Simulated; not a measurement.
# La2Ir: further runs on a relaxed guess, part 2 of 3

This session takes a relaxed cell of La2Ir and sets out to compute bands, density of states and charges, tighten the relaxation and compute its phonons.

DFT PBE, scalar-relativistic, plane waves, PAW.

**4. Tight relaxation for the response runs, on the response runs' mesh and smearing**

input.yaml

```yaml
crystal:
  lattice:
    - [4.2688379893, 0.0, 0.0]
    - [-2.1344189947, 3.6969221434, 0.0]
    - [0.0, 0.0, 6.7210821382]
  atoms:
    - { symbol: La, position: [0.3333333333, 0.6666666667, 0.2212688495] }
    - { symbol: La, position: [0.6666666667, 0.3333333333, 0.7787311505] }
    - { symbol: Ir, position: [0.0, 0.0, 0.0] }
basis:
  ecutwfc: 420
kpoints:
  mp_grid: { grid: [12, 12, 8] }
hamiltonian:
  xc: pbe
scf:
  occupations: { method: fermi_dirac, width: 0.15 }
output:
  forces: true
  stress: true
  eigenvalues: true
relax:
  adjacent_minimum: "off"
  f_tol: 0.001
  max_steps: 60
  cell: { stress_tol: 0.01 }
```

Launch:

```
> dft run input.yaml --threads 1 --pin off --max-ram 2048MiB --backend cpu --events-out ev --progress --plain --runs-dir out
```

What it wrote:

```text
Warning: RAYON_NUM_THREADS=1 ignored (pool sized by the plan → 1); use --threads N
band count auto-derived: 26 (N_el = 39.0; filled up to band 20; 24 by the electrons, moments and atoms)
Engine: dft, aarch64-unknown-linux-gnu
Pseudopotentials: kind: paw
Pseudopotential: La, paw, valence charge 11, recommended cutoff 420 eV (normal), La.paw
Pseudopotential: Ir, paw, valence charge 17, recommended cutoff 420 eV (normal), Ir.paw
Functional definition: PBE
  parameter kappa = 0.804
  parameter beta = 0.06672455060314922
  exchange = pbe_x(kappa = kappa, mu = beta*pi^2/3)
  correlation = pbe_c(beta = beta)
Crystal: 3 atoms, lattice volume = 106.069 Å³
Basis set: ecut = 420 eV, 2045 PW (Γ), exchange–correlation on 60×60×90 points (8 copies of the dense FFT grid, shifted against one another)
Bands: 26, of which v1, the nominal top of the filled ones, is band 20 counted from 1 (19 counted from 0)
Symmetry: 12 space group operations
Space group: P-3m1 (ITA 164), of the structure as read, at distance tolerance 4.7e-5 Å
k-points: 131 of 1152
Non-local potential: La, projectors of the file, l = 0: 3, l = 1: 2, l = 2: 2, l = 3: 3
Non-local potential: Ir, projectors of the file, l = 0: 3, l = 1: 2, l = 2: 2, l = 3: 1
PAW form: soft (Blöchl's): semilocal exchange-correlation on the pseudo side does not see the compensation charge
PAW one-centre angular grid: La, 590 points (default); XC on 64 Gauss nodes
PAW one-centre angular grid: Ir, 590 points (default); XC on 64 Gauss nodes
Initial density: superposition of atomic densities (neutral atoms: chi_scale 0, normalization atom), corrected by the library's trained network
Initial wavefunctions: pseudopotential atomic-orbital guess
Functional: x = pbe(κ = 0.804, μ = 0.2195149727645171), c = pbe(β = 0.06672455060314922)
SCF iter   1: F=—  HF=-24437.389889 eV  |F-HF|=—  |Δ(HF+E_count)|=         —  Δρ=6.64e-3  dr2=1.06e-1  ethr=1.77e-3  ⟨swp⟩=6.4  Hψ=14411  notcnv=0
preconditioner: auto → Kerker (q_TF=auto, 2.309 Å⁻¹)  [metal: Δε(μ)=0.015 eV  Ē_g=9.876 eV  σ=0.150 eV  W_gap=0.03  n_scr=22 (ndim 8)  ℏωp=18.7 eV  f_vac=0.000  D(μ)=2.52/eV (n_scr^D=22)]
SCF iter   2: F=—  HF=-24437.377813 eV  |F-HF|=—  |Δ(HF+E_count)|=   1.21e-2  Δρ=2.66e-3  dr2=1.21e-2  ethr=2.72e-4  ⟨swp⟩=2.9  Hψ=7193  notcnv=0
SCF iter   3: F=—  HF=-24437.376773 eV  |F-HF|=—  |Δ(HF+E_count)|=   1.04e-3  Δρ=1.36e-3  dr2=4.14e-3  ethr=3.09e-5  ⟨swp⟩=2.0  Hψ=4805  notcnv=0
SCF iter   4: F=—  HF=-24437.376335 eV  |F-HF|=—  |Δ(HF+E_count)|=   4.38e-4  Δρ=3.23e-4  dr2=3.33e-4  ethr=1.06e-5  ⟨swp⟩=2.4  Hψ=4852  notcnv=0
SCF iter   5: F=—  HF=-24437.376325 eV  |F-HF|=—  |Δ(HF+E_count)|=   9.57e-6  Δρ=8.44e-5  dr2=1.95e-5  ethr=8.53e-7  ⟨swp⟩=2.5  Hψ=5723  notcnv=0
SCF iter   6: F=—  HF=-24437.376383 eV  |F-HF|=—  |Δ(HF+E_count)|=   5.79e-5  Δρ=2.75e-5  dr2=1.76e-6  ethr=4.99e-8  ⟨swp⟩=2.7  Hψ=6000  notcnv=0
SCF iter   7: F=-24437.376383 eV  HF=-24437.376383 eV  |F-HF|=1.89e-8  |Δ(HF+E_count)|=   1.52e-7  Δρ=7.18e-6  dr2=6.94e-8  ethr=2.56e-10  ⟨swp⟩=10.9  Hψ=18827  notcnv=0
SCF 1 converged in 7 iterations: F = -24437.376383 eV  dr2 = 6.94e-8
relax step   1: F+E_penalty+E_count = -24437.37638309 eV  Δ(F+E_penalty+E_count) = +0.000e0 eV  max|allowed force component| = 7.440e-2 eV/Å  Δτ_max = 0.0000 Å  P = +0.056 GPa  Ω = 106.069 Å³  (7 SCF iters, dr2 threshold 1.00e-7 eV, accepted)
Crystal: 3 atoms, lattice volume = 104.394 Å³
Basis set: ecut = 420 eV, 2033 PW (Γ), exchange–correlation on 60×60×90 points (8 copies of the dense FFT grid, shifted against one another)
Initial density: handed on by an earlier stage of this run
Initial wavefunctions: those handed on with the density
iter 1 solved again at ethr=4.00e-4 eV; its pass at ethr=3.10e-3 eV (dr2=1.56e-1 eV) is discarded
SCF iter   1: F=—  HF=-24437.393341 eV  |F-HF|=—  |Δ(HF+E_count)|=         —  Δρ=4.80e-3  dr2=1.55e-1  ethr=4.00e-4  ⟨swp⟩=1.0  Hψ=23857  notcnv=0
preconditioner: auto → Kerker (q_TF=auto, 2.315 Å⁻¹)  [metal: Δε(μ)=0.017 eV  Ē_g=9.835 eV  σ=0.150 eV  W_gap=0.03  n_scr=22 (ndim 8)  ℏωp=18.9 eV  f_vac=0.000  D(μ)=2.74/eV (n_scr^D=22)]
SCF iter   2: F=—  HF=-24437.377260 eV  |F-HF|=—  |Δ(HF+E_count)|=   1.61e-2  Δρ=2.44e-3  dr2=3.84e-2  ethr=3.98e-4  ⟨swp⟩=1.1  Hψ=3430  notcnv=0
SCF iter   3: F=—  HF=-24437.372008 eV  |F-HF|=—  |Δ(HF+E_count)|=   5.25e-3  Δρ=9.68e-4  dr2=7.67e-3  ethr=9.84e-5  ⟨swp⟩=1.9  Hψ=3789  notcnv=0
SCF iter   4: F=—  HF=-24437.370973 eV  |F-HF|=—  |Δ(HF+E_count)|=   1.03e-3  Δρ=2.88e-4  dr2=1.04e-4  ethr=1.97e-5  ⟨swp⟩=2.5  Hψ=4727  notcnv=0
SCF iter   5: F=—  HF=-24437.370980 eV  |F-HF|=—  |Δ(HF+E_count)|=   6.44e-6  Δρ=1.58e-4  dr2=5.21e-5  ethr=2.66e-7  ⟨swp⟩=2.2  Hψ=6495  notcnv=0
SCF iter   6: F=—  HF=-24437.370972 eV  |F-HF|=—  |Δ(HF+E_count)|=   7.62e-6  Δρ=4.55e-5  dr2=5.26e-6  ethr=1.33e-7  ⟨swp⟩=2.0  Hψ=4364  notcnv=0
SCF iter   7: F=-24437.370972 eV  HF=-24437.370972 eV  |F-HF|=4.87e-8  |Δ(HF+E_count)|=   5.37e-7  Δρ=8.05e-6  dr2=1.60e-7  ethr=7.69e-10  ⟨swp⟩=11.1  Hψ=23077  notcnv=0
SCF 2 converged in 7 iterations: F = -24437.370972 eV  dr2 = 1.60e-7
relax step   2: F+E_penalty+E_count = -24437.37097168 eV  Δ(F+E_penalty+E_count) = +5.411e-3 eV  max|allowed force component| = 2.190e-1 eV/Å  Δτ_max = 0.0514 Å  P = -0.445 GPa  Ω = 104.394 Å³  energy of the carried Pulay correction = +1.295e-4 eV  (7 SCF iters, dr2 threshold 3.00e-7 eV, rejected (line search))
Crystal: 3 atoms, lattice volume = 105.424 Å³
iter 1 solved again at ethr=1.86e-4 eV; its pass at ethr=3.10e-3 eV (dr2=7.24e-2 eV) is discarded
SCF iter   1: F=—  HF=-24437.388403 eV  |F-HF|=—  |Δ(HF+E_count)|=         —  Δρ=3.21e-3  dr2=7.39e-2  ethr=1.86e-4  ⟨swp⟩=1.0  Hψ=23177  notcnv=0
preconditioner: auto → Kerker (q_TF=auto, 2.312 Å⁻¹)  [metal: Δε(μ)=0.006 eV  Ē_g=9.948 eV  σ=0.150 eV  W_gap=0.01  n_scr=22 (ndim 8)  ℏωp=18.8 eV  f_vac=0.000  D(μ)=2.48/eV (n_scr^D=22)]
SCF iter   2: F=—  HF=-24437.380719 eV  |F-HF|=—  |Δ(HF+E_count)|=   7.68e-3  Δρ=1.69e-3  dr2=2.03e-2  ethr=1.86e-4  ⟨swp⟩=1.0  Hψ=3407  notcnv=0
SCF iter   3: F=—  HF=-24437.377856 eV  |F-HF|=—  |Δ(HF+E_count)|=   2.86e-3  Δρ=7.01e-4  dr2=3.42e-3  ethr=5.19e-5  ⟨swp⟩=1.9  Hψ=3585  notcnv=0
SCF iter   4: F=—  HF=-24437.377412 eV  |F-HF|=—  |Δ(HF+E_count)|=   4.43e-4  Δρ=1.70e-4  dr2=3.35e-5  ethr=8.76e-6  ⟨swp⟩=2.2  Hψ=4688  notcnv=0
SCF iter   5: F=—  HF=-24437.377463 eV  |F-HF|=—  |Δ(HF+E_count)|=   5.07e-5  Δρ=3.79e-5  dr2=6.83e-6  ethr=8.58e-8  ⟨swp⟩=2.4  Hψ=6421  notcnv=0
SCF iter   6: F=—  HF=-24437.377462 eV  |F-HF|=—  |Δ(HF+E_count)|=   1.38e-6  Δρ=1.41e-5  dr2=3.27e-7  ethr=1.75e-8  ⟨swp⟩=2.0  Hψ=3725  notcnv=0
SCF iter   7: F=—  HF=-24437.377461 eV  |F-HF|=—  |Δ(HF+E_count)|=   8.37e-7  Δρ=4.26e-6  dr2=4.91e-8  ethr=8.38e-10  ⟨swp⟩=2.2  Hψ=6119  notcnv=0
SCF iter   8: F=—  HF=-24437.377461 eV  |F-HF|=—  |Δ(HF+E_count)|=   2.06e-9  Δρ=1.57e-6  dr2=5.44e-9  ethr=1.26e-10  ⟨swp⟩=2.4  Hψ=5670  notcnv=0
SCF iter   9: F=—  HF=-24437.377461 eV  |F-HF|=—  |Δ(HF+E_count)|=  5.53e-10  Δρ=4.84e-7  dr2=4.22e-10  ethr=1.40e-11  ⟨swp⟩=2.5  Hψ=4969  notcnv=0
SCF iter  10: F=—  HF=-24437.377461 eV  |F-HF|=—  |Δ(HF+E_count)|=  1.42e-10  Δρ=1.96e-7  dr2=7.58e-11  ethr=1.08e-12  ⟨swp⟩=2.9  Hψ=6555  notcnv=0
SCF iter  11: F=—  HF=-24437.377461 eV  |F-HF|=—  |Δ(HF+E_count)|=  8.00e-11  Δρ=3.87e-8  dr2=3.30e-12  ethr=1.00e-12  ⟨swp⟩=2.0  Hψ=4119  notcnv=0
SCF iter  12: F=-24437.377461 eV  HF=-24437.377461 eV  |F-HF|=3.64e-12  |Δ(HF+E_count)|=  3.13e-10  Δρ=1.03e-8  dr2=2.15e-13  ethr=1.00e-12  ⟨swp⟩=6.7  Hψ=18570  notcnv=0
the search or the solves at the SCF's close seem to have found levels that the self-consistency loop had missed (the run counts 1). By its estimate they hold 3.40e-8 electrons. The energies and the density leave them out; if the run goes on with those levels, later outputs use occupations computed again with them
SCF 3 converged in 12 iterations: F = -24437.377461 eV  dr2 = 2.15e-13
relax step   3: F+E_penalty+E_count = -24437.37746089 eV  Δ(F+E_penalty+E_count) = -1.078e-3 eV  max|allowed force component| = 5.304e-3 eV/Å  Δτ_max = 0.0157 Å  P = -0.035 GPa  Ω = 105.424 Å³  energy of the carried Pulay correction = +4.963e-5 eV  (12 SCF iters, accepted)
Crystal: 3 atoms, lattice volume = 105.368 Å³
iter 1 solved again at ethr=3.57e-9 eV; its pass at ethr=3.10e-3 eV (dr2=1.39e-6 eV) is discarded
SCF iter   1: F=—  HF=-24437.377420 eV  |F-HF|=—  |Δ(HF+E_count)|=         —  Δρ=3.57e-5  dr2=1.90e-6  ethr=3.57e-9  ⟨swp⟩=3.6  Hψ=27219  notcnv=0
preconditioner: auto → Kerker (q_TF=auto, 2.312 Å⁻¹)  [metal: Δε(μ)=0.016 eV  Ē_g=9.913 eV  σ=0.150 eV  W_gap=0.03  n_scr=22 (ndim 8)  ℏωp=18.8 eV  f_vac=0.000  D(μ)=2.54/eV (n_scr^D=22)]
SCF iter   2: F=—  HF=-24437.377473 eV  |F-HF|=—  |Δ(HF+E_count)|=   5.30e-5  Δρ=1.60e-5  dr2=6.36e-7  ethr=3.57e-9  ⟨swp⟩=2.0  Hψ=4285  notcnv=0
SCF iter   3: F=—  HF=-24437.377473 eV  |F-HF|=—  |Δ(HF+E_count)|=   2.75e-8  Δρ=9.62e-6  dr2=2.42e-7  ethr=1.63e-9  ⟨swp⟩=1.0  Hψ=3422  notcnv=0
SCF iter   4: F=—  HF=-24437.377473 eV  |F-HF|=—  |Δ(HF+E_count)|=   9.25e-9  Δρ=2.48e-6  dr2=1.67e-8  ethr=6.22e-10  ⟨swp⟩=2.5  Hψ=4711  notcnv=0
SCF iter   5: F=-24437.377473 eV  HF=-24437.377473 eV  |F-HF|=1.41e-9  |Δ(HF+E_count)|=   2.16e-9  Δρ=9.06e-7  dr2=1.89e-9  ethr=9.50e-12  ⟨swp⟩=5.0  Hψ=13091  notcnv=0
SCF 4 converged in 5 iterations: F = -24437.377473 eV  dr2 = 1.89e-9
relax step   4: F+E_penalty+E_count = -24437.37747269 eV  Δ(F+E_penalty+E_count) = -1.180e-5 eV  max|allowed force component| = 1.489e-3 eV/Å  Δτ_max = 0.0002 Å  P = -0.011 GPa  Ω = 105.368 Å³  energy of the carried Pulay correction = +5.397e-5 eV  (5 SCF iters, dr2 threshold 3.70e-9 eV, accepted)
Crystal: 3 atoms, lattice volume = 105.337 Å³
iter 1 solved again at ethr=1.91e-9 eV; its pass at ethr=3.10e-3 eV (dr2=7.46e-7 eV) is discarded
SCF iter   1: F=—  HF=-24437.377423 eV  |F-HF|=—  |Δ(HF+E_count)|=         —  Δρ=2.36e-5  dr2=8.07e-7  ethr=1.91e-9  ⟨swp⟩=3.9  Hψ=27292  notcnv=0
preconditioner: auto → Kerker (q_TF=auto, 2.312 Å⁻¹)  [metal: Δε(μ)=0.015 eV  Ē_g=9.913 eV  σ=0.150 eV  W_gap=0.03  n_scr=22 (ndim 8)  ℏωp=18.8 eV  f_vac=0.000  D(μ)=2.54/eV (n_scr^D=22)]
SCF iter   2: F=—  HF=-24437.377476 eV  |F-HF|=—  |Δ(HF+E_count)|=   5.27e-5  Δρ=1.09e-5  dr2=1.59e-7  ethr=1.91e-9  ⟨swp⟩=2.0  Hψ=4233  notcnv=0
SCF iter   3: F=—  HF=-24437.377476 eV  |F-HF|=—  |Δ(HF+E_count)|=  6.00e-10  Δρ=6.37e-6  dr2=5.47e-8  ethr=4.07e-10  ⟨swp⟩=2.0  Hψ=4149  notcnv=0
SCF iter   4: F=—  HF=-24437.377476 eV  |F-HF|=—  |Δ(HF+E_count)|=   8.45e-9  Δρ=1.64e-6  dr2=1.02e-8  ethr=1.40e-10  ⟨swp⟩=2.2  Hψ=4686  notcnv=0
SCF iter   5: F=—  HF=-24437.377476 eV  |F-HF|=—  |Δ(HF+E_count)|=    0.00e0  Δρ=3.76e-7  dr2=5.34e-10  ethr=2.63e-11  ⟨swp⟩=2.1  Hψ=5182  notcnv=0
SCF iter   6: F=-24437.377476 eV  HF=-24437.377476 eV  |F-HF|=3.64e-12  |Δ(HF+E_count)|=  4.00e-11  Δρ=8.45e-8  dr2=1.05e-11  ethr=1.06e-12  ⟨swp⟩=4.1  Hψ=11905  notcnv=0
SCF 5 converged in 6 iterations: F = -24437.377476 eV  dr2 = 1.05e-11
relax step   5: F+E_penalty+E_count = -24437.37747600 eV  Δ(F+E_penalty+E_count) = -3.314e-6 eV  max|allowed force component| = 1.157e-4 eV/Å  Δτ_max = 0.0002 Å  P = -0.002 GPa  Ω = 105.337 Å³  energy of the carried Pulay correction = +5.634e-5 eV  (6 SCF iters, dr2 threshold 4.13e-10 eV, accepted)
Initial wavefunctions: pseudopotential atomic-orbital guess (no wavefunctions were taken with the density)
iter 1 solved again at ethr=1.16e-6 eV; its pass at ethr=3.10e-3 eV (dr2=4.54e-4 eV) is discarded
SCF iter   1: F=—  HF=-24437.377366 eV  |F-HF|=—  |Δ(HF+E_count)|=         —  Δρ=8.16e-6  dr2=1.12e-8  ethr=1.16e-6  ⟨swp⟩=5.1  Hψ=25497  notcnv=0
eigensolver tolerance schedule: the retry pair's looser diagonalisation over-reported the residual by 40584.84 of it (diagonalisation noise at an unbounded share of the residual, at the tolerance the schedule requests for it); recorded, not acted on — ethr = c·dr2/N_el stays at c = 1.0e-1
preconditioner: auto → Kerker (q_TF=auto, 2.312 Å⁻¹)  [metal: Δε(μ)=0.015 eV  Ē_g=9.914 eV  σ=0.150 eV  W_gap=0.03  n_scr=22 (ndim 8)  ℏωp=18.8 eV  f_vac=0.000  D(μ)=2.54/eV (n_scr^D=22)]
SCF iter   2: F=—  HF=-24437.377417 eV  |F-HF|=—  |Δ(HF+E_count)|=   5.09e-5  Δρ=4.25e-6  dr2=3.08e-9  ethr=2.87e-11  ⟨swp⟩=4.2  Hψ=11859  notcnv=0
SCF iter   3: F=—  HF=-24437.377417 eV  |F-HF|=—  |Δ(HF+E_count)|=   1.14e-9  Δρ=7.38e-7  dr2=8.04e-10  ethr=7.89e-12  ⟨swp⟩=2.0  Hψ=5790  notcnv=0
SCF iter   4: F=—  HF=-24437.377417 eV  |F-HF|=—  |Δ(HF+E_count)|=  8.37e-11  Δρ=1.95e-7  dr2=1.55e-11  ethr=2.06e-12  ⟨swp⟩=2.0  Hψ=4378  notcnv=0
SCF iter   5: F=—  HF=-24437.377417 eV  |F-HF|=—  |Δ(HF+E_count)|=  7.28e-12  Δρ=8.82e-8  dr2=4.34e-12  ethr=1.00e-12  ⟨swp⟩=1.2  Hψ=3428  notcnv=0
SCF iter   6: F=-24437.377417 eV  HF=-24437.377417 eV  |F-HF|=7.28e-12  |Δ(HF+E_count)|=  3.64e-12  Δρ=1.05e-8  dr2=3.24e-13  ethr=1.00e-12  ⟨swp⟩=6.6  Hψ=17166  notcnv=0
SCF 6 converged in 6 iterations: F = -24437.377417 eV  dr2 = 3.24e-13
relax step   6: F+E_penalty+E_count = -24437.37741715 eV  Δ(F+E_penalty+E_count) = +5.886e-5 eV  max|allowed force component| = 9.856e-5 eV/Å  Δτ_max = 0.0000 Å  P = -0.001 GPa  Ω = 105.337 Å³  stress off target by 2.05e-3 GPa  SCF on the basis re-selected at this cell (its energy is not comparable with the rows above)  (6 SCF iters)
basis re-selected at this cell: Δ(F+E_penalty+E_count) = +5.886e-5 eV, ΔP = +0.001 GPa vs the last step (what re-selecting the basis moved, of the pressure what is left beyond the Pulay correction that the steps carried, after the strain that the cell walked since its last selection, with what the two solves' SCF thresholds leave and, on support functions, any second-order correction that the steps lacked; it is no measure of the basis error at this ecutwfc). This SCF's stress stands 2.05e-3 GPa from its target on what of the cell is left free (relax.cell.stress_tol is 1.00e-2 GPa) and its largest allowed force component is 9.86e-5 eV/Å (relax.f_tol is 1.00e-3 eV/Å): within both
SCF converged after 6 iterations
Free energy (F): -24437.377417 eV
Harris-Foulkes:  -24437.377417 eV  (|F-HF|=7.28e-12)
Internal energy: -24437.184361 eV  (E = F + TS)
E sigma→0 (E₀):  -24437.280889 eV
Entropy (-TS):   -0.193056 eV (-64.352 meV/atom)
Fermi energy:    10.794130 eV
--- Per-component energies (eV) ---
  E_band       = -417.254702
  E_kinetic    = 1007.732302
  E_local      = -3847.262103  (includes V_loc(G=0)·N_el)
  E_nonlocal   = 268.085130
  E_hartree    = 1554.427451
  E_xc         = -545.205993
  E_vxc        = -593.230394  (∫ρ·V_xc dr)
  E_paw        = -20057.956334  (= ΣΔE_a)
  E_vpaw       = -361.434617  (= ΣTr[D̂ρ^β])
  E_aug_tail   = 0.000065  (compensation charges beyond the density's cutoff)
  E_ewald      = -2817.004879
  E_smearing   = -0.193056  (= −TS)
  E_closure    = -0.000000  (closes the sum)
  Σ components = -24437.377417   (vs F -24437.377417, Δ=0.00e0)
--- Forces (eV/Å), atoms counted from 1 ---
  atom   1  La     0.00000000     0.00000000    -0.00009856
  atom   2  La    -0.00000000    -0.00000000     0.00009856
  atom   3  Ir     0.00000000    -0.00000000     0.00000000
  max |Σ_I F_I| component: 1.16e-18 eV/Å
--- Stress (GPa, compression-positive) ---
       -0.002048       0.000000      -0.000000
        0.000000      -0.002048      -0.000000
       -0.000000      -0.000000       0.000495
  P = ⅓ Tr σ = -0.0012 GPa (-0.012 kbar)
--- Band table (eV; the first three rows and the last of 131) ---
  k-point 0: bands = ["-80.7355", "-37.7011", "-37.7011", "-37.6435", "-21.9644", "-21.8725", "-6.1420", "-5.6508", "-5.6508", "-5.4422", "-5.4422", "-5.4210", "6.3775", "7.7597", "7.7597", "7.9910", "7.9910", "8.0434", "9.1073", "10.9795", "11.4628", "11.4628", "12.4604", "12.5516", "12.6203", "12.6203"]
  k-point 1: bands = ["-80.7355", "-37.7011", "-37.7011", "-37.6434", "-21.9628", "-21.8741", "-6.1254", "-5.6486", "-5.6486", "-5.4446", "-5.4446", "-5.4410", "6.4425", "7.7565", "7.7565", "7.9999", "7.9999", "8.0407", "9.0649", "10.9161", "11.4519", "11.4519", "12.4091", "12.5217", "12.6213", "12.6213"]
  k-point 2: bands = ["-80.7355", "-37.7011", "-37.7011", "-37.6434", "-21.9589", "-21.8781", "-6.0809", "-5.6428", "-5.6428", "-5.4939", "-5.4507", "-5.4507", "6.6176", "7.7488", "7.7488", "8.0219", "8.0219", "8.0370", "8.9188", "10.8103", "11.4222", "11.4222", "12.2760", "12.5009", "12.6244", "12.6244"]
  k-point 130: bands = ["-80.7355", "-37.7038", "-37.7038", "-37.6423", "-21.8857", "-21.8857", "-5.9278", "-5.9278", "-5.9239", "-5.6716", "-5.5718", "-5.5718", "8.0090", "8.0099", "8.0099", "8.3321", "8.4939", "8.4939", "10.4412", "10.4412", "10.7441", "11.8947", "11.8947", "12.1588", "12.7586", "12.7586"]
--- Relaxed structure (5 steps of the walk, 4 accepted, 1 SCFs on fresh bases) ---
  F+E_penalty+E_count = -24437.37741715 eV   max|allowed force component| = 9.856e-5 eV/Å   (the final SCF, on the basis selected at the relaxed cell)
  cell:  # Å, volume = 105.3368 Å³
    - [4.2604404779290554, 2.8810700515120893e-11, -2.7789053038974086e-33]
    - [-2.1302202389894784, 3.6896496851836713, 1.4395902058792871e-33]
    - [-4.3752540734799476e-33, 9.115112653083223e-35, 6.701011616478117]
  atoms:
    - { symbol: La, position: [0.3333333333333332, 0.6666666666666664, 0.2236600910841681] }
    - { symbol: La, position: [0.6666666666666665, 0.33333333333333326, 0.7763399089158319] }
    - { symbol: Ir, position: [5.16780439994523e-35, -4.703065652820032e-35, 0.0] }
```

It took 2.5 min on 1 thread of Arm Neoverse V1, shared host; peak memory 0.58 GiB.

Relaxation path:

| step | energy from step 1 (eV/cell) | largest force component (eV/Å) | pressure (GPa) | volume (Å³) |
| --- | --- | --- | --- | --- |
| 1 | 0.0000 | 0.0744 | 0.06 | 106.07 |
| 2 | 0.0054 | 0.2190 | -0.44 | 104.39 |
| 3 | -0.0011 | 0.0053 | -0.03 | 105.42 |
| 4 | -0.0011 | 0.0015 | -0.01 | 105.37 |
| 5 | -0.0011 | 0.0001 | 0.00 | 105.34 |
| 6 | -0.0010 | 0.0001 | 0.00 | 105.34 |

Step 1 is the start. Step 6 repeats the geometry before it on a plane-wave basis chosen anew for that cell, so its energy need not be comparable with the rows above. Step 2 was tried and not accepted.

|  | before | after | change |
| --- | --- | --- | --- |
| a (Å) | 4.269 | 4.260 | -0.2 % |
| b (Å) | 4.269 | 4.260 | -0.2 % |
| c (Å) | 6.721 | 6.701 | -0.3 % |
| volume (Å³/atom) | 35.36 | 35.11 | -0.7 % |
| shortest distance (Å) | 2.879 | 2.880 | +0.1 % |
| space group (0.01 Å) | P-3m1 | P-3m1 | same |

The run keeps the 12 symmetry operations of the start, so it could not have lowered the symmetry.

**5. Changed: ecutwfc 500 eV**

input.yaml

```yaml
crystal:
  lattice:
    - [4.2604404779, 0.0, 0.0]
    - [-2.130220239, 3.6896496852, 0.0]
    - [0.0, 0.0, 6.7010116165]
  atoms:
    - { symbol: La, position: [0.3333333333, 0.6666666667, 0.2236600911] }
    - { symbol: La, position: [0.6666666667, 0.3333333333, 0.7763399089] }
    - { symbol: Ir, position: [0.0, 0.0, 0.0] }
basis:
  ecutwfc: "500 eV"
kpoints:
  mp_grid: { grid: [12, 12, 8] }
hamiltonian:
  xc: pbe
scf:
  occupations: { method: fermi_dirac, width: 0.15 }
output:
  forces: true
  eigenvalues: true
  stress: true
```

Launch:

```
> dft run input.yaml --threads 1 --pin off --max-ram 2048MiB --backend cpu --events-out ev --progress --plain --runs-dir out
```

What it wrote (excerpt; [...] marks lines left out):

```text
Warning: RAYON_NUM_THREADS=1 ignored (pool sized by the plan → 1); use --threads N
band count auto-derived: 26 (N_el = 39.0; filled up to band 20; 24 by the electrons, moments and atoms)
[...]
[... 4 set-up lines as earlier in the session ...]
[...]
Crystal: 3 atoms, lattice volume = 105.337 Å³
[...]
Fermi energy:    10.794022 eV
[...]
--- Forces (eV/Å), atoms counted from 1 ---
  atom   1  La    -0.00000000    -0.00000000    -0.00073180
  atom   2  La     0.00000000     0.00000000     0.00073180
  atom   3  Ir    -0.00000000     0.00000000     0.00000000
[...]
--- Stress (GPa, compression-positive) ---
       -0.005364      -0.000000       0.000000
        0.000000      -0.005364       0.000000
        0.000000      -0.000000      -0.002215
  P = ⅓ Tr σ = -0.0043 GPa (-0.043 kbar)
--- Band table (eV; the first three rows and the last of 131) ---
[... band rows left out ...]
[...]
```

Run time: 29 s. Hardware: 1 thread of Arm Neoverse V1, shared host; peak memory 0.61 GiB.

| run | ending | energy change | pressure (GPa) | gap (eV) | force (eV/Å) | cycles | time |
| --- | --- | --- | --- | --- | --- | --- | --- |
| step 4 | converged | 0 | 0.0 | 0.00 | 0.00 | 43 | 2.5 min |
| variant | converged | -1.0 meV/atom | 0.0 | 0.00 | 0.00 | 7 | 29 s |

Changing the cutoff moves the energy by -1.0 meV/atom. More plane waves (500 against 420 eV) lower the energy, so the reference carries about that much basis error.

(Continued in part 3 of 3.)
